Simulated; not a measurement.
# SnTe2: a closer look at a trial structure

The task, for SnTe2: see whether it has a gap, which orbitals make up the states near it and how charge is shared and repeat the electronic structure at other levels of theory.

Method: DFT PBE+D3(BJ), scalar-relativistic, plane waves, PAW, unless a step names another level.

2 further runs of the same task are left out: 2 set aside as unsound or not needed. Runs told in other sessions of the task aren't counted.

## Step 1: The starting structure

Symmetry: P6_3/mmc, No. 194, hexagonal system. The conventional cell has a = 4.044 Å, b = 4.044 Å, c = 14.806 Å, α = 90.00°, β = 90.00°, γ = 120.00°. Sn (site symmetry -3m) is surrounded by 6 Te at 2.96 Å. Around Te (site symmetry 3m) lie 3 Sn at 2.96 Å.

Coordinates:

```cif
data_structure
_symmetry_space_group_name_H-M 'P 1'
_symmetry_Int_Tables_number 1
_cell_length_a 4.0437
_cell_length_b 4.0437
_cell_length_c 14.8059
_cell_angle_alpha 90.000
_cell_angle_beta 90.000
_cell_angle_gamma 120.000
_cell_volume 209.67
loop_
_atom_site_label
_atom_site_type_symbol
_atom_site_fract_x
_atom_site_fract_y
_atom_site_fract_z
_atom_site_occupancy
Sn1 Sn 0.00000 0.00000 0.00000 1
Sn2 Sn 0.00000 0.00000 0.50000 1
Te1 Te 0.66667 0.33333 0.12261 1
Te2 Te 0.33333 0.66667 0.87739 1
Te3 Te 0.33333 0.66667 0.62261 1
Te4 Te 0.66667 0.33333 0.37739 1
```

The cell was relaxed beforehand at this level, from a generated guess; it is a trial structure. At a tolerance of 0.05 Å it has space group P6_3/mmc (No. 194); it has 34.94 Å³/atom, an uncorrected energy of -0.04 eV/atom over the elements.

## Step 2: Electronic structure at the relaxed geometry

input.yaml reads:

```yaml
crystal:
  lattice:
    - [4.0437279708, 0.0, 0.0]
    - [-2.0218639854, 3.5019711487, 0.0]
    - [0.0, 0.0, 14.8058589781]
  atoms:
    - { symbol: Sn, position: [0.0, 0.0, 0.0] }
    - { symbol: Sn, position: [0.0, 0.0, 0.5] }
    - { symbol: Te, position: [0.6666666667, 0.3333333333, 0.1226094074] }
    - { symbol: Te, position: [0.3333333333, 0.6666666667, 0.8773905926] }
    - { symbol: Te, position: [0.3333333333, 0.6666666667, 0.6226094074] }
    - { symbol: Te, position: [0.6666666667, 0.3333333333, 0.3773905926] }
basis:
  ecutwfc: 420
kpoints:
  mp_grid: { grid: [12, 12, 4] }
  band_path:
    path:
      - [[0.0, 0.0, 0.0], [0.5, 0.0, 0.0], [0.33333333, 0.33333333, 0.0], [0.0, 0.0, 0.0], [0.0, 0.0, 0.5], [0.5, 0.0, 0.5], [0.33333333, 0.33333333, 0.5], [0.0, 0.0, 0.5]]
      - [[0.5, 0.0, 0.5], [0.5, 0.0, 0.0]]
      - [[0.33333333, 0.33333333, 0.5], [0.33333333, 0.33333333, 0.0]]
    npoints: 14
hamiltonian:
  xc: pbe
  dispersion: d3bj
scf:
  occupations: { method: gaussian, width: 0.1 }
  n_extra_bands: 15
output:
  forces: true
  stress: true
  eigenvalues: true
  populations: true
  dos: { projected: true, de: 0.02, nscf_kmesh: { grid: [15, 15, 5] } }
  bader: true
  write_density: true
  write_potential: true
  elf: true
  volumetric_format: npy
```

Started as:

```console
> dft run input.yaml --threads 1 --pin off --max-ram 2560MiB --backend cpu --events-out ev --progress --plain --runs-dir out
```

What it wrote:

```text
Warning: RAYON_NUM_THREADS=1 ignored (pool sized by the plan → 1); use --threads N
scf.n_extra_bands = 15 over 46 filled bands (N_el = 92.0): the run solves 61 bands
Engine: dft, x86_64-unknown-linux-gnu
Pseudopotentials: kind: paw
Pseudopotential: Sn, paw, valence charge 14, recommended cutoff 420 eV (normal), Sn.paw
Pseudopotential: Te, paw, valence charge 16, recommended cutoff 420 eV (normal), Te.paw
Functional definition: PBE
  parameter kappa = 0.804
  parameter beta = 0.06672455060314922
  exchange = pbe_x(kappa = kappa, mu = beta*pi^2/3)
  correlation = pbe_c(beta = beta)
Crystal: 6 atoms, lattice volume = 209.666 Å³
Basis set: ecut = 420 eV, 4117 PW (Γ), exchange–correlation on 60×60×200 points (8 copies of the dense FFT grid, shifted against one another)
Bands: 61, of which v1, the nominal top of the filled ones, is band 46 counted from 1 (45 counted from 0)
Symmetry: 24 space group operations
Space group: P63/mmc (ITA 194), of the structure as read, at distance tolerance 5.9e-5 Å
k-points: 57 of 576
Non-local potential: Sn, projectors of the file, l = 0: 2, l = 1: 2, l = 2: 2, l = 3: 2
Non-local potential: Te, projectors of the file, l = 0: 2, l = 1: 2, l = 2: 2, l = 3: 2
PAW form: soft (Blöchl's): semilocal exchange-correlation on the pseudo side does not see the compensation charge
PAW one-centre angular grid: Sn, 590 points (default); XC on 64 Gauss nodes
PAW one-centre angular grid: Te, 590 points (default); XC on 64 Gauss nodes
Initial density: superposition of atomic densities (neutral atoms: chi_scale 0, normalization atom), corrected by the library's trained network
Initial wavefunctions: pseudopotential atomic-orbital guess
Functional: x = pbe(κ = 0.804, μ = 0.2195149727645171), c = pbe(β = 0.06672455060314922)
SCF iter   1: F=—  HF=-39970.873906 eV  |F-HF|=—  |Δ(HF+E_count)|=         —  Δρ=1.56e-3  dr2=8.39e-3  ethr=1.77e-3  ⟨swp⟩=7.6  Hψ=15190  notcnv=0  defer=210
preconditioner: auto → LDOS  [metal: Δε(μ)=0.017 eV  Ē_g=9.706 eV  σ=0.100 eV  W_gap=0.09  n_scr=52 (ndim 8)  ℏωp=14.5 eV  f_vac=0.107  D(μ)=2.68/eV (n_scr^D=6)  β→1.0]
SCF iter   2: F=—  HF=-39970.872308 eV  |F-HF|=—  |Δ(HF+E_count)|=   1.60e-3  Δρ=7.90e-4  dr2=4.02e-3  ethr=9.12e-6  ⟨swp⟩=2.4  Hψ=6744  notcnv=0  defer=233
SCF iter   3: F=—  HF=-39970.871307 eV  |F-HF|=—  |Δ(HF+E_count)|=   1.00e-3  Δρ=2.75e-4  dr2=2.49e-4  ethr=4.37e-6  ⟨swp⟩=2.8  Hψ=5869  notcnv=0  defer=233
SCF iter   4: F=—  HF=-39970.871290 eV  |F-HF|=—  |Δ(HF+E_count)|=   1.66e-5  Δρ=1.08e-4  dr2=3.41e-5  ethr=2.71e-7  ⟨swp⟩=2.0  Hψ=5749  notcnv=0  defer=233
SCF iter   5: F=—  HF=-39970.871276 eV  |F-HF|=—  |Δ(HF+E_count)|=   1.38e-5  Δρ=2.03e-5  dr2=1.02e-6  ethr=3.71e-8  ⟨swp⟩=2.0  Hψ=5744  notcnv=0  defer=233
SCF iter   6: F=-39970.871276 eV  HF=-39970.871276 eV  |F-HF|=9.94e-9  |Δ(HF+E_count)|=   2.19e-7  Δρ=5.97e-6  dr2=6.74e-8  ethr=1.09e-10  ⟨swp⟩=16.4  Hψ=30104  notcnv=0
SCF 1 converged in 6 iterations: F = -39970.871276 eV  dr2 = 6.74e-8
NSCF: frozen V_eff on 129 k-points
NSCF: frozen V_eff on 81 k-points
SCF converged after 6 iterations
Free energy (F): -39970.871276 eV
Harris-Foulkes:  -39970.871276 eV  (|F-HF|=9.94e-9)
Internal energy: -39970.857878 eV  (E = F + TS)
E sigma→0 (E₀):  -39970.864577 eV
Entropy (-TS):   -0.013399 eV (-2.233 meV/atom)
Fermi energy:    7.524133 eV
--- Per-component energies (eV) ---
  E_band       = -1346.353027
  E_kinetic    = 1095.573117
  E_local      = -8510.123192  (includes V_loc(G=0)·N_el)
  E_nonlocal   = -1303.987465
  E_hartree    = 5108.218667
  E_xc         = -1259.930386
  E_vxc        = -605.868765  (∫ρ·V_xc dr)
  E_paw        = -26927.107839  (= ΣΔE_a)
  E_vpaw       = -2238.364376  (= ΣTr[D̂ρ^β])
  E_aug_tail   = -0.000702  (compensation charges beyond the density's cutoff)
  E_ewald      = -8171.242595
  E_disp       = -2.257483  (pairwise vdW)
  E_smearing   = -0.013399  (= −TS)
  E_closure    = 0.000000  (closes the sum)
  Σ components = -39970.871276   (vs F -39970.871276, Δ=0.00e0)
--- Forces (eV/Å), atoms counted from 1 ---
  atom   1  Sn    -0.00000000    -0.00000000     0.00000000
  atom   2  Sn    -0.00000000    -0.00000000     0.00000000
  atom   3  Te    -0.00000000     0.00000000     0.00016366
  atom   4  Te     0.00000000     0.00000000    -0.00016366
  atom   5  Te     0.00000000    -0.00000000     0.00016366
  atom   6  Te     0.00000000     0.00000000    -0.00016366
  max |Σ_I F_I| component: 1.73e-18 eV/Å
--- Stress (GPa, compression-positive) ---
        0.001315       0.000000       0.000000
        0.000000       0.001315       0.000000
        0.000000       0.000000       0.001900
  P = ⅓ Tr σ = 0.0015 GPa (0.015 kbar)
--- Band table (eV; the first three rows and the last of 57) ---
  k-point 0: bands = ["-28.8484", "-28.8484", "-28.8481", "-28.8481", "-28.8480", "-28.8480", "-28.8477", "-28.8477", "-28.8469", "-28.8463", "-28.8452", "-28.8452", "-28.8447", "-28.8447", "-28.8445", "-28.8445", "-28.8440", "-28.8440", "-28.8430", "-28.8424", "-13.9604", "-13.9604", "-13.9604", "-13.9604", "-13.9329", "-13.9329", "-13.9301", "-13.9301", "-13.9301", "-13.9301", "-4.8617", "-4.7472", "-3.6638", "-3.4136", "1.1317", "1.8487", "4.8622", "6.6758", "7.0702", "7.0702", "7.1952", "7.1952", "7.5030", "7.5030", "7.6781", "7.6781", "8.0206", "9.3180", "10.2808", "10.4767", "10.8188", "10.8188", "10.9656", "10.9656", "12.9901", "14.2459", "14.6780", "14.6842", "14.6842", "14.8285", "14.9415"]
  k-point 1: bands = ["-28.8484", "-28.8484", "-28.8482", "-28.8482", "-28.8479", "-28.8479", "-28.8478", "-28.8478", "-28.8468", "-28.8464", "-28.8452", "-28.8452", "-28.8449", "-28.8449", "-28.8444", "-28.8444", "-28.8440", "-28.8440", "-28.8429", "-28.8425", "-13.9604", "-13.9604", "-13.9604", "-13.9604", "-13.9329", "-13.9329", "-13.9301", "-13.9301", "-13.9301", "-13.9301", "-4.8470", "-4.7665", "-3.6258", "-3.4494", "1.2208", "1.7212", "5.0861", "6.2930", "7.0840", "7.0840", "7.1697", "7.1697", "7.5356", "7.5356", "7.6568", "7.6568", "8.3446", "9.1900", "10.3173", "10.4532", "10.8400", "10.8400", "10.9438", "10.9438", "13.1433", "14.2136", "14.3160", "14.7161", "14.7161", "14.7620", "14.8965"]
  k-point 2: bands = ["-28.8483", "-28.8483", "-28.8483", "-28.8483", "-28.8478", "-28.8478", "-28.8478", "-28.8478", "-28.8466", "-28.8466", "-28.8451", "-28.8451", "-28.8451", "-28.8451", "-28.8442", "-28.8442", "-28.8442", "-28.8442", "-28.8427", "-28.8427", "-13.9604", "-13.9604", "-13.9604", "-13.9604", "-13.9329", "-13.9329", "-13.9301", "-13.9301", "-13.9301", "-13.9301", "-4.8090", "-4.8090", "-3.5365", "-3.5365", "1.4530", "1.4530", "5.6368", "5.6368", "7.1217", "7.1217", "7.1217", "7.1217", "7.6011", "7.6011", "7.6011", "7.6011", "8.8379", "8.8379", "10.3912", "10.3912", "10.8915", "10.8915", "10.8915", "10.8915", "13.5842", "13.5842", "14.5108", "14.5108", "14.7999", "14.7999", "14.7999"]
  k-point 56: bands = ["-28.8484", "-28.8484", "-28.8479", "-28.8479", "-28.8472", "-28.8472", "-28.8472", "-28.8472", "-28.8447", "-28.8447", "-28.8439", "-28.8439", "-28.8439", "-28.8439", "-28.8435", "-28.8435", "-28.8434", "-28.8434", "-28.8406", "-28.8406", "-13.9657", "-13.9657", "-13.9656", "-13.9656", "-13.9301", "-13.9301", "-13.9301", "-13.9301", "-13.9174", "-13.9174", "-2.8723", "-2.8723", "-2.6549", "-2.6549", "0.1853", "0.1853", "3.6851", "3.6851", "3.8767", "3.8767", "3.9664", "3.9664", "5.8748", "5.8748", "6.5765", "6.5765", "7.9688", "7.9688", "11.2898", "11.2898", "11.3840", "11.3840", "12.2404", "12.2404", "14.6712", "14.6712", "15.2765", "15.2765", "15.2971", "15.2971", "15.6225"]
--- Löwdin populations: 6 sites ---
  site symbol       q [e]
     0     Sn     13.7766
     1     Sn     13.7766
     2     Te     16.0521
     3     Te     16.0521
     4     Te     16.0521
     5     Te     16.0521
  spilling = 0.002590 (of n_electrons = 92.000000)
--- Bader charges: 6 sites ---
  site symbol  charge [e]  shift [e]
     0     Sn      0.7677     0.0000
     1     Sn      0.7677     0.0000
     2     Te     -0.3839     0.0000
     3     Te     -0.3838     0.0000
     4     Te     -0.3838     0.0000
     5     Te     -0.3839     0.0000
  estimated error of the sums over rays = 2.1e-4 e
```

It took 4.3 min on 1 thread of Intel Xeon at 2.50GHz (Skylake/Cascade Lake), shared host; peak memory 1.2 GiB.

Site by site:

```csv
atom,Löwdin electrons,Bader charge (e),Bader volume (Å³)
Sn1,13.78,+0.77,21.1
Sn2,13.78,+0.77,21.1
Te3,16.05,-0.38,41.8
Te4,16.05,-0.38,41.8
Te5,16.05,-0.38,41.8
Te6,16.05,-0.38,41.8
```

The Löwdin counts miss 0.24 of the 92 electrons, which the atomic orbitals do not span, so they are no charges.

bands.tsv at the labelled points (eV, zero at the Fermi level; the bands nearest the Fermi level):

```tsv
point	band 43	band 44	band 45	band 46	band 47	band 48	band 49	band 50
Γ	-0.02	-0.02	0.15	0.15	0.50	1.79	2.76	2.95
M	-1.89	-0.80	-0.64	-0.57	-0.34	0.29	2.78	2.97
K	-1.82	-1.82	-0.76	-0.76	0.14	0.80	3.13	3.13
Γ	-0.02	-0.02	0.15	0.15	0.50	1.79	2.76	2.95
A	0.08	0.08	0.08	0.08	1.31	1.31	2.87	2.87
L	-1.26	-1.26	-0.45	-0.45	-0.17	-0.17	3.12	3.12
H	-1.65	-1.65	-0.95	-0.95	0.45	0.45	3.77	3.77
A	0.08	0.08	0.08	0.08	1.31	1.31	2.87	2.87
L	-1.26	-1.26	-0.45	-0.45	-0.17	-0.17	3.12	3.12
M	-1.89	-0.80	-0.64	-0.57	-0.34	0.29	2.78	2.97
H	-1.65	-1.65	-0.95	-0.95	0.45	0.45	3.77	3.77
K	-1.82	-1.82	-0.76	-0.76	0.14	0.80	3.13	3.13
```

States per cell in windows of 1 eV, from dos.tsv and pdos.tsv (zero at the Fermi level):

| from | to | total | Sn 5s | Sn 5p | Te 5p |
| --- | --- | --- | --- | --- | --- |
| -7 | -6 | 2.36 | 1.18 | 0.01 | 0.68 |
| -6 | -5 | 0.36 | 0.14 | 0.00 | 0.10 |
| -5 | -4 | 1.57 | 0.00 | 0.56 | 0.95 |
| -4 | -3 | 3.55 | 0.03 | 1.05 | 2.32 |
| -3 | -2 | 4.65 | 0.06 | 1.14 | 3.25 |
| -2 | -1 | 4.82 | 0.07 | 0.57 | 4.03 |
| -1 | 0 | 5.41 | 0.13 | 0.26 | 4.88 |
| 0 | 1 | 2.72 | 0.59 | 0.08 | 1.95 |
| 1 | 2 | 1.28 | 0.33 | 0.07 | 0.83 |
| 2 | 3 | 0.44 | 0.00 | 0.22 | 0.12 |
| 3 | 4 | 6.06 | 0.02 | 3.19 | 1.70 |
| 4 | 5 | 6.43 | 0.01 | 2.61 | 1.80 |
| 5 | 6 | 2.58 | 0.01 | 0.24 | 0.25 |

A further 69 or so states lie below the table's range.

Density in a lattice plane of the grid's cell (edges 4.04 and 14.81 Å, at 0.000 of the third edge), which holds Sn.

Ten even steps from '0' (0.01 e/Å³) to '9' (16.70 e/Å³):
```
100000
000000
000000
000000
000000
000000
000000
000000
100000
910001
100000
000000
000000
000000
000000
000000
000000
000000
100000
910001
```
Columns run along the first of these edges and rows up along the second, over one cell in 6 and 20 even steps from the bottom left corner. Atoms in the plane (fractional): Sn at (0.00, 0.00), Sn at (0.00, 0.50).

ELF in the same plane.

Ten even steps from '0' (0.00) to '9' (0.66):
```
346664
349894
029992
016861
000000
016861
029992
349894
346664
024142
346664
349894
029992
016861
000000
016861
029992
349894
346664
024142
```
Columns run along the first of these edges and rows up along the second, over one cell in 6 and 20 even steps from the bottom left corner. Atoms in the plane (fractional): Sn at (0.00, 0.00), Sn at (0.00, 0.50).

Both are smooth fields of the valence electrons: close to the nuclei they are not physical.

The highest ELF values outside the cores: 0.73 beside Te, off the lines to its neighbours, 1.4 Å from Te; 0.69 on the Te–Sn line, 1.3 Å from Te.

## Step 3: Variant: ecutwfc 500 eV

input.yaml reads:

```yaml
crystal:
  lattice:
    - [4.0437279708, 0.0, 0.0]
    - [-2.0218639854, 3.5019711487, 0.0]
    - [0.0, 0.0, 14.8058589781]
  atoms:
    - { symbol: Sn, position: [0.0, 0.0, 0.0] }
    - { symbol: Sn, position: [0.0, 0.0, 0.5] }
    - { symbol: Te, position: [0.6666666667, 0.3333333333, 0.1226094074] }
    - { symbol: Te, position: [0.3333333333, 0.6666666667, 0.8773905926] }
    - { symbol: Te, position: [0.3333333333, 0.6666666667, 0.6226094074] }
    - { symbol: Te, position: [0.6666666667, 0.3333333333, 0.3773905926] }
basis:
  ecutwfc: "500 eV"
kpoints:
  mp_grid: { grid: [12, 12, 4] }
hamiltonian:
  xc: pbe
  dispersion: d3bj
scf:
  occupations: { method: gaussian, width: 0.1 }
output:
  forces: true
  eigenvalues: true
  stress: true
```

Started as:

```console
> dft run input.yaml --threads 1 --pin off --max-ram 2560MiB --backend cpu --events-out ev --progress --plain --runs-dir out
```

What it wrote, shortened:

```text
Warning: RAYON_NUM_THREADS=1 ignored (pool sized by the plan → 1); use --threads N
[...]
Pseudopotentials: kind: paw
Pseudopotential: Sn, paw, valence charge 14, recommended cutoff 420 eV (normal), Sn.paw
Pseudopotential: Te, paw, valence charge 16, recommended cutoff 420 eV (normal), Te.paw
Functional definition: PBE
[...]
Crystal: 6 atoms, lattice volume = 209.666 Å³
Basis set: ecut = 500 eV, 5363 PW (Γ), exchange–correlation on 60×60×216 points (8 copies of the dense FFT grid, shifted against one another)
Bands: 56, of which v1, the nominal top of the filled ones, is band 46 counted from 1 (45 counted from 0)
Symmetry: 24 space group operations
Space group: P63/mmc (ITA 194), of the structure as read, at distance tolerance 5.9e-5 Å
k-points: 57 of 576
[...]
SCF iter   1: F=—  HF=-39970.879740 eV  |F-HF|=—  |Δ(HF+E_count)|=         —  Δρ=1.54e-3  dr2=8.30e-3  ethr=1.77e-3  ⟨swp⟩=7.7  Hψ=13152  notcnv=0  defer=29
[...]
SCF iter   6: F=-39970.877189 eV  HF=-39970.877189 eV  |F-HF|=5.09e-10  |Δ(HF+E_count)|=   2.70e-7  Δρ=5.75e-6  dr2=6.07e-8  ethr=1.09e-10  ⟨swp⟩=10.4  Hψ=18001  notcnv=0
[...]
SCF converged after 6 iterations
Free energy (F): -39970.877189 eV
[...]
E sigma→0 (E₀):  -39970.870490 eV
Entropy (-TS):   -0.013397 eV (-2.233 meV/atom)
Fermi energy:    7.524001 eV
[...]
--- Forces (eV/Å), atoms counted from 1 ---
  atom   1  Sn     0.00000000    -0.00000000     0.00000000
  atom   2  Sn    -0.00000000     0.00000000     0.00000000
  atom   3  Te     0.00000000    -0.00000000    -0.00094109
  atom   4  Te     0.00000000     0.00000000     0.00094109
  atom   5  Te     0.00000000     0.00000000    -0.00094109
  atom   6  Te    -0.00000000     0.00000000     0.00094109
[...]
--- Stress (GPa, compression-positive) ---
       -0.004610       0.000000       0.000000
        0.000000      -0.004610       0.000000
        0.000000       0.000000      -0.004324
  P = ⅓ Tr σ = -0.0045 GPa (-0.045 kbar)
--- Band table (eV; the first three rows and the last of 57) ---
[...]
```

It took 69 s on 1 thread of Intel Xeon at 2.50GHz (Skylake/Cascade Lake), shared host; peak memory 0.87 GiB.

```csv
run,ending,energy change,pressure (GPa),gap (eV),force (eV/Å),cycles,time
step 2,converged,0,0.0,0.00,0.00,6,4.3 min
variant,converged,-1.0 meV/atom,0.0,0.00,0.00,6,69 s
```

Changing the cutoff moves the energy by -1.0 meV/atom. More plane waves (500 against 420 eV) lower the energy, so the reference carries at least that much basis error.

[end of part 1 of 2]
